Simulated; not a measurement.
# Ag: scans of the energy surface

This session takes Ag and sets out to disturb the structure and relax it again.

Method: DFT PBE, scalar-relativistic, plane waves, PAW.

4 further runs of the same task are left out: 2 that didn't finish, 2 set aside as unsound or not needed.

## Step 1: The structure to begin with

It takes space group Fm-3m (No. 225, cubic). The conventional cell has a = 4.147 Å, b = 4.147 Å, c = 4.147 Å, α = 90.00°, β = 90.00°, γ = 90.00°. Ag (site symmetry m-3m) is surrounded by 12 Ag at 2.93 Å.

Coordinates:

```cif
data_structure
_symmetry_space_group_name_H-M 'P 1'
_symmetry_Int_Tables_number 1
_cell_length_a 2.9325
_cell_length_b 2.9325
_cell_length_c 2.9325
_cell_angle_alpha 60.000
_cell_angle_beta 60.000
_cell_angle_gamma 60.000
_cell_volume 17.83
loop_
_atom_site_label
_atom_site_type_symbol
_atom_site_fract_x
_atom_site_fract_y
_atom_site_fract_z
_atom_site_occupancy
Ag1 Ag 0.00000 0.00000 0.00000 1
```

It is the result of an earlier relaxation at this level (volume 17.83 Å³/atom; gap on the mesh: none (metal)).

## Step 2: The reference cell

The reference gives a free energy of -7590.5547 eV, pressure 0.06 GPa, largest force 0.000 eV/Å and gap on the mesh none (metal). It was computed beforehand with the settings of the runs below.

## Step 3: The disturbance

Cell sheared at random, sigma 0.06. Displacements in the unstrained cell, with the mean shift removed:

```tsv
atom	ux (Å)	uy (Å)	uz (Å)
Ag1	0.000	0.000	0.000
```

Strain (xx, yy, zz, yz, xz, xy; engineering shear): (-0.0606, 0.0908, -0.0302, -0.0771, 0.0747, -0.0050).

## Step 4: The disturbed cell, one point

Input file input.yaml:

```yaml
crystal:
  lattice:
    - [0.0722022317, 2.1819727105, 1.9310912809]
    - [2.0253198853, -0.0851320541, 2.0884255666]
    - [1.9426785491, 2.2566656601, -0.0024907179]
  atoms:
    - { symbol: Ag, position: [0.0, 0.0, 0.0] }
basis:
  ecutwfc: 420
kpoints:
  mp_grid: { grid: [14, 14, 14] }
hamiltonian:
  xc: pbe
scf:
  occupations: { method: gaussian, width: 0.15 }
output:
  forces: true
  stress: true
  eigenvalues: true
```

Started as:

```sh
$ dft run input.yaml --threads 2 --pin off --max-ram 5120MiB --backend cpu --events-out ev --progress --plain --runs-dir out
```

Log, cut to the lines that bear on the results:

```text
Warning: RAYON_NUM_THREADS=2 ignored (pool sized by the plan → 2); use --threads N
[...]
Pseudopotentials: kind: paw
Pseudopotential: Ag, paw, valence charge 19, recommended cutoff 420 eV (normal), Ag.paw
Functional definition: PBE
[...]
Crystal: 1 atoms, lattice volume = 17.669 Å³
Basis set: ecut = 420 eV, 339 PW (Γ), exchange–correlation on 40×40×40 points (8 copies of the dense FFT grid, shifted against one another)
Bands: 14, of which v1, the nominal top of the filled ones, is band 10 counted from 1 (9 counted from 0)
Symmetry: 2 space group operations
Space group: P-1 (ITA 2), of the structure as read, at distance tolerance 2.6e-5 Å
k-points: 1376 of 2744
[...]
SCF converged after 6 iterations
Free energy (F): -7590.493358 eV
[...]
E sigma→0 (E₀):  -7590.491974 eV
Entropy (-TS):   -0.002769 eV (-2.769 meV/atom)
Fermi energy:    16.580839 eV
[...]
--- Forces (eV/Å), atoms counted from 1 ---
  atom   1  Ag     0.00000000     0.00000000     0.00000000
[...]
--- Stress (GPa, compression-positive) ---
        5.041652       0.726669      -6.054603
        0.726669      -1.874717       2.127370
       -6.054603       2.127370       5.664537
  P = ⅓ Tr σ = 2.9438 GPa (29.438 kbar)
--- Band table (eV; the first three rows and the last of 1376) ---
  k-point 0: bands = ["-75.3150", "-38.7152", "-38.7109", "-38.7050", "9.0466", "11.2194", "11.9415", "12.4169", "12.5645", "13.3211", "32.0735", "34.3706", "35.5446", "38.0072"]
[...]
```

It took 16 s on 2 threads of AMD EPYC (Zen 3), shared host; peak memory 0.59 GiB.

## Step 5: Relaxing from there

Changes to input.yaml since step 4:

```diff
@@ -19 +19,6 @@
   eigenvalues: true
+relax:
+  adjacent_minimum: "off"
+  f_tol: 0.01
+  max_steps: 80
+  cell: { stress_tol: 0.1 }
```

Started as:

```sh
$ dft run input.yaml --threads 2 --pin off --max-ram 5120MiB --backend cpu --events-out ev --progress --plain --runs-dir out
```

Log:

```text
Warning: RAYON_NUM_THREADS=2 ignored (pool sized by the plan → 2); use --threads N
Engine: dft, x86_64-unknown-linux-gnu
[... 3 set-up lines as earlier in the session ...]
  parameter kappa = 0.804
  parameter beta = 0.06672455060314922
  exchange = pbe_x(kappa = kappa, mu = beta*pi^2/3)
  correlation = pbe_c(beta = beta)
Crystal: 1 atoms, lattice volume = 17.669 Å³
Basis set: ecut = 420 eV, 339 PW (Γ), exchange–correlation on 40×40×40 points (8 copies of the dense FFT grid, shifted against one another)
Bands: 14, of which v1, the nominal top of the filled ones, is band 10 counted from 1 (9 counted from 0)
[... 2 set-up lines as earlier in the session ...]
k-points: 1376 of 2744
Non-local potential: Ag, projectors of the file, l = 0: 3, l = 1: 2, l = 2: 2, l = 3: 1
PAW form: soft (Blöchl's): semilocal exchange-correlation on the pseudo side does not see the compensation charge
PAW one-centre angular grid: Ag, 590 points (default); XC on 64 Gauss nodes
Initial density: superposition of atomic densities (neutral atoms: chi_scale 0, normalization atom), corrected by the library's trained network
Initial wavefunctions: pseudopotential atomic-orbital guess
Functional: x = pbe(κ = 0.804, μ = 0.2195149727645171), c = pbe(β = 0.06672455060314922)
SCF iter   1: F=—  HF=-7590.493131 eV  |F-HF|=—  |Δ(HF+E_count)|=         —  Δρ=1.02e-3  dr2=4.97e-5  ethr=1.77e-3  ⟨swp⟩=4.5  Hψ=94007  notcnv=0
preconditioner: auto → none  [metal: Δε(μ)=0.003 eV  Ē_g=15.999 eV  σ=0.150 eV  W_gap=0.01  n_scr=6 (ndim 8)  ℏωp=29.3 eV  f_vac=0.000  D(μ)=0.25/eV (n_scr^D=0)  sad-step TF]
SCF iter   2: F=—  HF=-7590.493325 eV  |F-HF|=—  |Δ(HF+E_count)|=   1.94e-4  Δρ=5.71e-4  dr2=1.81e-5  ethr=2.62e-7  ⟨swp⟩=2.4  Hψ=42320  notcnv=0
SCF iter   3: F=—  HF=-7590.493358 eV  |F-HF|=—  |Δ(HF+E_count)|=   3.34e-5  Δρ=5.88e-5  dr2=3.47e-7  ethr=9.55e-8  ⟨swp⟩=2.1  Hψ=27117  notcnv=0
SCF iter   4: F=—  HF=-7590.493358 eV  |F-HF|=—  |Δ(HF+E_count)|=   7.12e-8  Δρ=3.83e-5  dr2=2.09e-7  ethr=1.83e-9  ⟨swp⟩=2.0  Hψ=31792  notcnv=0
iter 5 did not close the SCF: its close was put off for the readings that it lacked (scf_convergence_deferred on its scf_iter line)
SCF iter   5: F=-7590.493358 eV  HF=-7590.493358 eV  |F-HF|=9.96e-9  |Δ(HF+E_count)|=   3.83e-8  Δρ=1.11e-5  dr2=1.60e-8  ethr=1.10e-9  ⟨swp⟩=2.3  Hψ=26916  notcnv=0
SCF iter   6: F=-7590.493358 eV  HF=-7590.493358 eV  |F-HF|=4.13e-10  |Δ(HF+E_count)|=   1.68e-9  Δρ=2.60e-6  dr2=7.91e-10  ethr=8.41e-11  ⟨swp⟩=2.9  Hψ=63942  notcnv=0
SCF 1 converged in 6 iterations: F = -7590.493358 eV  dr2 = 7.91e-10
relax step   1: F+E_penalty+E_count = -7590.49335831 eV  Δ(F+E_penalty+E_count) = +0.000e0 eV  max|allowed force component| = 0.000e0 eV/Å  Δτ_max = 0.0000 Å  P = +2.944 GPa  Ω = 17.669 Å³  (6 SCF iters, dr2 threshold 1.00e-7 eV, accepted)
Crystal: 1 atoms, lattice volume = 18.026 Å³
Basis set: ecut = 420 eV, 349 PW (Γ), exchange–correlation on 40×40×40 points (8 copies of the dense FFT grid, shifted against one another)
Initial density: handed on by an earlier stage of this run
Initial wavefunctions: those handed on with the density
iter 1 solved again at ethr=3.66e-6 eV; its pass at ethr=3.10e-3 eV (dr2=6.96e-4 eV) is discarded
SCF iter   1: F=—  HF=-7590.537424 eV  |F-HF|=—  |Δ(HF+E_count)|=         —  Δρ=2.47e-3  dr2=6.49e-4  ethr=3.66e-6  ⟨swp⟩=2.0  Hψ=140218  notcnv=0
preconditioner: auto → none  [metal: Δε(μ)=0.006 eV  Ē_g=15.760 eV  σ=0.150 eV  W_gap=0.02  n_scr=8 (ndim 8)  ℏωp=29.0 eV  f_vac=0.000  D(μ)=0.29/eV (n_scr^D=0)]
SCF iter   2: F=—  HF=-7590.537346 eV  |F-HF|=—  |Δ(HF+E_count)|=   7.84e-5  Δρ=1.32e-3  dr2=1.30e-4  ethr=3.42e-6  ⟨swp⟩=2.0  Hψ=26616  notcnv=0
SCF iter   3: F=—  HF=-7590.537332 eV  |F-HF|=—  |Δ(HF+E_count)|=   1.39e-5  Δρ=5.90e-4  dr2=2.47e-5  ethr=6.83e-7  ⟨swp⟩=2.4  Hψ=29540  notcnv=0
SCF iter   4: F=—  HF=-7590.537333 eV  |F-HF|=—  |Δ(HF+E_count)|=   1.27e-6  Δρ=2.57e-4  dr2=4.53e-6  ethr=1.30e-7  ⟨swp⟩=1.0  Hψ=19264  notcnv=0
SCF iter   5: F=—  HF=-7590.537334 eV  |F-HF|=—  |Δ(HF+E_count)|=   1.06e-6  Δρ=5.49e-5  dr2=2.04e-7  ethr=2.38e-8  ⟨swp⟩=2.0  Hψ=24679  notcnv=0
SCF iter   6: F=-7590.537334 eV  HF=-7590.537334 eV  |F-HF|=4.02e-10  |Δ(HF+E_count)|=   6.03e-8  Δρ=5.92e-6  dr2=2.37e-9  ethr=5.26e-10  ⟨swp⟩=4.5  Hψ=68751  notcnv=0
SCF 2 converged in 6 iterations: F = -7590.537334 eV  dr2 = 2.37e-9
relax step   2: F+E_penalty+E_count = -7590.53733426 eV  Δ(F+E_penalty+E_count) = -4.398e-2 eV  max|allowed force component| = 0.000e0 eV/Å  Δτ_max = 0.0000 Å  P = -0.387 GPa  Ω = 18.026 Å³  energy of the carried Pulay correction = -1.751e-4 eV  (6 SCF iters, dr2 threshold 1.00e-7 eV, accepted)
Crystal: 1 atoms, lattice volume = 17.670 Å³
Basis set: ecut = 420 eV, 333 PW (Γ), exchange–correlation on 40×40×40 points (8 copies of the dense FFT grid, shifted against one another)
iter 1 solved again at ethr=6.13e-6 eV; its pass at ethr=3.10e-3 eV (dr2=1.16e-3 eV) is discarded
SCF iter   1: F=—  HF=-7590.551043 eV  |F-HF|=—  |Δ(HF+E_count)|=         —  Δρ=2.83e-3  dr2=1.11e-3  ethr=6.13e-6  ⟨swp⟩=1.7  Hψ=140400  notcnv=0
preconditioner: auto → none  [metal: Δε(μ)=0.002 eV  Ē_g=15.893 eV  σ=0.150 eV  W_gap=0.01  n_scr=8 (ndim 8)  ℏωp=29.3 eV  f_vac=0.000  D(μ)=0.30/eV (n_scr^D=0)]
SCF iter   2: F=—  HF=-7590.550825 eV  |F-HF|=—  |Δ(HF+E_count)|=   2.18e-4  Δρ=1.52e-3  dr2=1.99e-4  ethr=5.82e-6  ⟨swp⟩=2.0  Hψ=26616  notcnv=0
SCF iter   3: F=—  HF=-7590.550776 eV  |F-HF|=—  |Δ(HF+E_count)|=   4.94e-5  Δρ=6.17e-4  dr2=2.91e-5  ethr=1.05e-6  ⟨swp⟩=2.4  Hψ=29419  notcnv=0
SCF iter   4: F=—  HF=-7590.550773 eV  |F-HF|=—  |Δ(HF+E_count)|=   2.17e-6  Δρ=1.70e-4  dr2=1.89e-6  ethr=1.53e-7  ⟨swp⟩=1.4  Hψ=22467  notcnv=0
SCF iter   5: F=-7590.550774 eV  HF=-7590.550774 eV  |F-HF|=1.16e-8  |Δ(HF+E_count)|=   5.06e-7  Δρ=2.03e-5  dr2=2.45e-8  ethr=5.26e-10  ⟨swp⟩=3.0  Hψ=72505  notcnv=0
SCF 3 converged in 5 iterations: F = -7590.550774 eV  dr2 = 2.45e-8
relax step   3: F+E_penalty+E_count = -7590.55077397 eV  Δ(F+E_penalty+E_count) = -1.344e-2 eV  max|allowed force component| = 0.000e0 eV/Å  Δτ_max = 0.0000 Å  P = +1.035 GPa  Ω = 17.670 Å³  energy of the carried Pulay correction = -4.567e-5 eV  (5 SCF iters, dr2 threshold 1.00e-7 eV, accepted)
Crystal: 1 atoms, lattice volume = 17.898 Å³
iter 1 solved again at ethr=2.38e-6 eV; its pass at ethr=3.10e-3 eV (dr2=4.53e-4 eV) is discarded
SCF iter   1: F=—  HF=-7590.554474 eV  |F-HF|=—  |Δ(HF+E_count)|=         —  Δρ=1.86e-3  dr2=4.55e-4  ethr=2.38e-6  ⟨swp⟩=1.1  Hψ=141545  notcnv=0
preconditioner: auto → none  [metal: Δε(μ)=0.153 eV  Ē_g=15.765 eV  σ=0.150 eV  W_gap=0.44  n_scr=8 (ndim 8)  ℏωp=29.1 eV  f_vac=0.000  D(μ)=0.29/eV (n_scr^D=0)]
SCF iter   2: F=—  HF=-7590.554377 eV  |F-HF|=—  |Δ(HF+E_count)|=   9.72e-5  Δρ=9.56e-4  dr2=7.99e-5  ethr=2.38e-6  ⟨swp⟩=2.0  Hψ=26290  notcnv=0
SCF iter   3: F=—  HF=-7590.554350 eV  |F-HF|=—  |Δ(HF+E_count)|=   2.67e-5  Δρ=3.96e-4  dr2=1.61e-5  ethr=4.20e-7  ⟨swp⟩=2.2  Hψ=28589  notcnv=0
SCF iter   4: F=—  HF=-7590.554348 eV  |F-HF|=—  |Δ(HF+E_count)|=   1.61e-6  Δρ=6.14e-5  dr2=1.62e-7  ethr=8.48e-8  ⟨swp⟩=2.5  Hψ=30496  notcnv=0
SCF iter   5: F=-7590.554348 eV  HF=-7590.554348 eV  |F-HF|=2.86e-10  |Δ(HF+E_count)|=   9.38e-8  Δρ=2.25e-6  dr2=3.52e-10  ethr=5.26e-10  ⟨swp⟩=5.0  Hψ=84553  notcnv=0
SCF 4 converged in 5 iterations: F = -7590.554348 eV  dr2 = 3.52e-10
relax step   4: F+E_penalty+E_count = -7590.55434849 eV  Δ(F+E_penalty+E_count) = -3.575e-3 eV  max|allowed force component| = 0.000e0 eV/Å  Δτ_max = 0.0000 Å  P = -0.294 GPa  Ω = 17.898 Å³  energy of the carried Pulay correction = -1.521e-4 eV  (5 SCF iters, dr2 threshold 1.00e-7 eV, accepted)
Crystal: 1 atoms, lattice volume = 17.838 Å³
Basis set: ecut = 420 eV, 337 PW (Γ), exchange–correlation on 40×40×40 points (8 copies of the dense FFT grid, shifted against one another)
iter 1 solved again at ethr=3.82e-7 eV; its pass at ethr=3.10e-3 eV (dr2=7.26e-5 eV) is discarded
SCF iter   1: F=—  HF=-7590.554505 eV  |F-HF|=—  |Δ(HF+E_count)|=         —  Δρ=3.87e-4  dr2=2.61e-5  ethr=3.82e-7  ⟨swp⟩=2.1  Hψ=122095  notcnv=0
preconditioner: auto → none  [insulator: Δε(μ)=0.213 eV  Ē_g=15.784 eV  σ=0.150 eV  W_gap=0.56  n_scr=8 (ndim 8)  ℏωp=29.2 eV  f_vac=0.000  D(μ)=0.29/eV (n_scr^D=0)  ε∞_Penn≈4.4]
SCF iter   2: F=—  HF=-7590.554500 eV  |F-HF|=—  |Δ(HF+E_count)|=   5.23e-6  Δρ=2.20e-4  dr2=4.68e-6  ethr=1.37e-7  ⟨swp⟩=2.0  Hψ=26784  notcnv=0
SCF iter   3: F=—  HF=-7590.554498 eV  |F-HF|=—  |Δ(HF+E_count)|=   1.34e-6  Δρ=7.50e-5  dr2=5.12e-7  ethr=2.46e-8  ⟨swp⟩=2.3  Hψ=28045  notcnv=0
SCF iter   4: F=-7590.554498 eV  HF=-7590.554498 eV  |F-HF|=3.09e-9  |Δ(HF+E_count)|=   5.54e-8  Δρ=1.19e-5  dr2=8.68e-9  ethr=5.26e-10  ⟨swp⟩=4.1  Hψ=62198  notcnv=0
SCF 5 converged in 4 iterations: F = -7590.554498 eV  dr2 = 8.68e-9
relax step   5: F+E_penalty+E_count = -7590.55449817 eV  Δ(F+E_penalty+E_count) = -1.497e-4 eV  max|allowed force component| = 0.000e0 eV/Å  Δτ_max = 0.0000 Å  P = +0.007 GPa  Ω = 17.838 Å³  energy of the carried Pulay correction = -1.265e-4 eV  (4 SCF iters, dr2 threshold 1.00e-7 eV, accepted)
Initial wavefunctions: pseudopotential atomic-orbital guess (no wavefunctions were taken with the density)
iter 1 solved again at ethr=1.51e-8 eV; its pass at ethr=3.10e-3 eV (dr2=2.87e-6 eV) is discarded
SCF iter   1: F=—  HF=-7590.554558 eV  |F-HF|=—  |Δ(HF+E_count)|=         —  Δρ=4.94e-4  dr2=2.25e-6  ethr=1.51e-8  ⟨swp⟩=3.1  Hψ=146423  notcnv=0
preconditioner: auto → none  [insulator: Δε(μ)=0.214 eV  Ē_g=15.787 eV  σ=0.150 eV  W_gap=0.56  n_scr=8 (ndim 8)  ℏωp=29.2 eV  f_vac=0.000  D(μ)=0.29/eV (n_scr^D=0)  ε∞_Penn≈4.4]
SCF iter   2: F=—  HF=-7590.554631 eV  |F-HF|=—  |Δ(HF+E_count)|=   7.23e-5  Δρ=2.44e-4  dr2=5.94e-7  ethr=1.19e-8  ⟨swp⟩=2.4  Hψ=27168  notcnv=0
SCF iter   3: F=—  HF=-7590.554656 eV  |F-HF|=—  |Δ(HF+E_count)|=   2.52e-5  Δρ=5.69e-5  dr2=3.57e-7  ethr=3.13e-9  ⟨swp⟩=2.0  Hψ=26870  notcnv=0
SCF iter   4: F=—  HF=-7590.554656 eV  |F-HF|=—  |Δ(HF+E_count)|=   2.60e-7  Δρ=9.68e-6  dr2=2.05e-9  ethr=1.88e-9  ⟨swp⟩=2.1  Hψ=26583  notcnv=0
SCF iter   5: F=-7590.554656 eV  HF=-7590.554656 eV  |F-HF|=1.55e-11  |Δ(HF+E_count)|=   3.39e-8  Δρ=4.43e-7  dr2=1.80e-11  ethr=1.00e-12  ⟨swp⟩=3.0  Hψ=78753  notcnv=0
SCF 6 converged in 5 iterations: F = -7590.554656 eV  dr2 = 1.80e-11
relax step   6: F+E_penalty+E_count = -7590.55465621 eV  Δ(F+E_penalty+E_count) = -1.580e-4 eV  max|allowed force component| = 0.000e0 eV/Å  Δτ_max = 0.0000 Å  P = +0.033 GPa  Ω = 17.838 Å³  stress off target by 1.20e-1 GPa  SCF on the basis re-selected at this cell (its energy is not comparable with the rows above)  (5 SCF iters)
basis re-selected at this cell: Δ(F+E_penalty+E_count) = -1.580e-4 eV, ΔP = +0.026 GPa vs the last step (what re-selecting the basis moved, of the pressure what is left beyond the Pulay correction that the steps carried, after the strain that the cell walked since its last selection, with what the two solves' SCF thresholds leave and, on support functions, any second-order correction that the steps lacked; it is no measure of the basis error at this ecutwfc). This SCF's stress stands 1.20e-1 GPa from its target on what of the cell is left free (relax.cell.stress_tol is 1.00e-1 GPa) and its largest allowed force component is 0.00e0 eV/Å (relax.f_tol is 1.00e-2 eV/Å): not within both, so this SCF does not close the relaxation
Crystal: 1 atoms, lattice volume = 17.844 Å³
iter 1 solved again at ethr=3.62e-8 eV; its pass at ethr=3.10e-3 eV (dr2=6.88e-6 eV) is discarded
SCF iter   1: F=—  HF=-7590.554666 eV  |F-HF|=—  |Δ(HF+E_count)|=         —  Δρ=8.07e-5  dr2=6.87e-7  ethr=3.62e-8  ⟨swp⟩=2.1  Hψ=119310  notcnv=0
preconditioner: auto → none  [insulator: Δε(μ)=0.236 eV  Ē_g=15.783 eV  σ=0.150 eV  W_gap=0.60  n_scr=8 (ndim 8)  ℏωp=29.2 eV  f_vac=0.000  D(μ)=0.29/eV (n_scr^D=0)  ε∞_Penn≈4.4]
SCF iter   2: F=—  HF=-7590.554666 eV  |F-HF|=—  |Δ(HF+E_count)|=   4.44e-7  Δρ=3.96e-5  dr2=1.26e-7  ethr=3.62e-9  ⟨swp⟩=2.2  Hψ=27116  notcnv=0
SCF iter   3: F=-7590.554666 eV  HF=-7590.554666 eV  |F-HF|=1.19e-8  |Δ(HF+E_count)|=   1.36e-8  Δρ=1.75e-5  dr2=3.00e-8  ethr=1.88e-10  ⟨swp⟩=4.6  Hψ=71470  notcnv=0
SCF 7 converged in 3 iterations: F = -7590.554666 eV  dr2 = 3.00e-8
relax step   7: F+E_penalty+E_count = -7590.55466625 eV  Δ(F+E_penalty+E_count) = -1.005e-5 eV  max|allowed force component| = 0.000e0 eV/Å  Δτ_max = 0.0000 Å  P = +0.001 GPa  Ω = 17.844 Å³  energy of the carried Pulay correction = -2.574e-6 eV  (3 SCF iters, dr2 threshold 3.57e-8 eV, accepted)
iter 1 solved again at ethr=3.69e-9 eV; its pass at ethr=3.10e-3 eV (dr2=7.01e-7 eV) is discarded
SCF iter   1: F=—  HF=-7590.554666 eV  |F-HF|=—  |Δ(HF+E_count)|=         —  Δρ=1.73e-5  dr2=3.08e-8  ethr=3.69e-9  ⟨swp⟩=3.2  Hψ=148880  notcnv=0
SCF iter   2: F=—  HF=-7590.554667 eV  |F-HF|=—  |Δ(HF+E_count)|=   5.99e-7  Δρ=8.90e-6  dr2=6.23e-9  ethr=1.62e-10  ⟨swp⟩=2.1  Hψ=26630  notcnv=0
SCF iter   3: F=—  HF=-7590.554667 eV  |F-HF|=—  |Δ(HF+E_count)|=  8.06e-10  Δρ=4.11e-6  dr2=1.20e-9  ethr=3.28e-11  ⟨swp⟩=2.3  Hψ=28496  notcnv=0
SCF iter   4: F=—  HF=-7590.554667 eV  |F-HF|=—  |Δ(HF+E_count)|=  7.40e-10  Δρ=1.31e-6  dr2=1.11e-10  ethr=6.32e-12  ⟨swp⟩=1.9  Hψ=25253  notcnv=0
SCF iter   5: F=-7590.554667 eV  HF=-7590.554667 eV  |F-HF|=1.82e-12  |Δ(HF+E_count)|=  1.04e-10  Δρ=1.93e-7  dr2=2.38e-12  ethr=1.00e-12  ⟨swp⟩=4.0  Hψ=57848  notcnv=0
SCF 8 converged in 5 iterations: F = -7590.554667 eV  dr2 = 2.38e-12
relax step   8: F+E_penalty+E_count = -7590.55466686 eV  Δ(F+E_penalty+E_count) = -6.034e-7 eV  max|allowed force component| = 0.000e0 eV/Å  Δτ_max = 0.0000 Å  P = +0.000 GPa  Ω = 17.844 Å³  stress off target by 9.39e-3 GPa  SCF on the basis re-selected at this cell (its energy is not comparable with the rows above)  (5 SCF iters)
basis re-selected at this cell: Δ(F+E_penalty+E_count) = -6.034e-7 eV, ΔP = -0.000 GPa vs the last step (what re-selecting the basis moved, of the pressure what is left beyond the Pulay correction that the steps carried, after the strain that the cell walked since its last selection, with what the two solves' SCF thresholds leave and, on support functions, any second-order correction that the steps lacked; it is no measure of the basis error at this ecutwfc). This SCF's stress stands 9.39e-3 GPa from its target on what of the cell is left free (relax.cell.stress_tol is 1.00e-1 GPa) and its largest allowed force component is 0.00e0 eV/Å (relax.f_tol is 1.00e-2 eV/Å): within both
SCF converged after 5 iterations
Free energy (F): -7590.554667 eV
Harris-Foulkes:  -7590.554667 eV  (|F-HF|=1.82e-12)
Internal energy: -7590.551379 eV  (E = F + TS)
E sigma→0 (E₀):  -7590.553023 eV
Entropy (-TS):   -0.003288 eV (-3.288 meV/atom)
Fermi energy:    16.290650 eV
--- Per-component energies (eV) ---
  E_band       = -250.781581
  E_kinetic    = 526.979043
  E_local      = -2264.539998  (includes V_loc(G=0)·N_el)
  E_nonlocal   = 80.046220
  E_hartree    = 1026.479444
  E_xc         = -184.721847
  E_vxc        = -234.695386  (∫ρ·V_xc dr)
  E_paw        = -3902.021216  (= ΣΔE_a)
  E_vpaw       = -411.530631  (= ΣTr[D̂ρ^β])
  E_aug_tail   = 0.000328  (compensation charges beyond the density's cutoff)
  E_ewald      = -2872.773353
  E_smearing   = -0.003288  (= −TS)
  E_closure    = -0.000000  (closes the sum)
  Σ components = -7590.554667   (vs F -7590.554667, Δ=0.00e0)
--- Forces (eV/Å), atoms counted from 1 ---
  atom   1  Ag     0.00000000     0.00000000     0.00000000
  max |Σ_I F_I| component: 0.00e0 eV/Å
--- Stress (GPa, compression-positive) ---
        0.004339      -0.001005      -0.007051
       -0.001005      -0.002765       0.000706
       -0.007051       0.000706      -0.000822
  P = ⅓ Tr σ = 0.0003 GPa (0.003 kbar)
--- Band table (eV; the first three rows and the last of 1376) ---
  k-point 0: bands = ["-75.4927", "-38.8982", "-38.8982", "-38.8982", "8.9019", "11.7291", "11.7292", "11.7305", "12.6871", "12.6882", "32.1461", "35.4647", "35.4662", "35.4707"]
  k-point 1: bands = ["-75.4920", "-38.9050", "-38.8992", "-38.8992", "9.0555", "11.6970", "11.7700", "11.7706", "12.6722", "12.6732", "32.1371", "34.2435", "35.5110", "35.5143"]
  k-point 2: bands = ["-75.4901", "-38.9240", "-38.9021", "-38.9021", "9.4859", "11.6400", "11.8638", "11.8644", "12.6558", "12.6567", "31.0497", "33.0418", "35.5904", "35.5935"]
  k-point 1375: bands = ["-75.4790", "-39.0347", "-38.9191", "-38.9191", "10.2451", "11.7095", "11.7113", "13.4253", "13.4256", "16.0669", "19.7186", "31.4061", "33.7026", "33.7084"]
--- Relaxed structure (6 steps of the walk, 6 accepted, 2 SCFs on fresh bases) ---
  F+E_penalty+E_count = -7590.55466686 eV   max|allowed force component| = 0.000e0 eV/Å   (the final SCF, on the basis selected at the relaxed cell)
  cell:  # Å, volume = 17.8444 Å³
    - [0.0001978583428203784, 2.0742296470889507, 2.0741170461700587]
    - [2.0740086599169154, 7.723620074506776e-6, 2.0743149204425846]
    - [2.0738596484933622, 2.0742736618295905, 0.0001632918029257904]
  atoms:
    - { symbol: Ag, position: [0.0, 0.0, 0.0] }
```

It took 2.1 min on 2 threads of AMD EPYC (Zen 3), shared host; peak memory 0.67 GiB.

Relaxation path:

| step | E - E(step 1) (eV/cell) | largest force component (eV/Å) | pressure (GPa) | volume (Å³) |
| --- | --- | --- | --- | --- |
| 1 | 0.0000 | 0.0000 | 2.94 | 17.67 |
| 2 | -0.0440 | 0.0000 | -0.39 | 18.03 |
| 3 | -0.0574 | 0.0000 | 1.04 | 17.67 |
| 4 | -0.0610 | 0.0000 | -0.29 | 17.90 |
| 5 | -0.0611 | 0.0000 | 0.01 | 17.84 |
| 6 | -0.0613 | 0.0000 | 0.03 | 17.84 |
| 7 | -0.0613 | 0.0000 | 0.00 | 17.84 |
| 8 | -0.0613 | 0.0000 | 0.00 | 17.84 |

Step 1 is the start. Steps 6, 8 each repeat the geometry before them on a plane-wave basis chosen anew, so the energy can jump there without any move.

|  | before | after | change |
| --- | --- | --- | --- |
| a (Å) | 2.915 | 2.933 | +0.6 % |
| b (Å) | 2.910 | 2.933 | +0.8 % |
| c (Å) | 2.978 | 2.933 | -1.5 % |
| α (°) | 64.45 | 60.00 | -6.9 % |
| β (°) | 54.34 | 59.99 | +10.4 % |
| γ (°) | 61.92 | 60.00 | -3.1 % |
| volume (Å³/atom) | 17.67 | 17.84 | +1.0 % |
| shortest distance (Å) | 2.691 | 2.933 | +9.0 % |
| space group (0.01 Å) | P-1 | Fm-3m | changed |

(Part 1 of 3 ends here.)
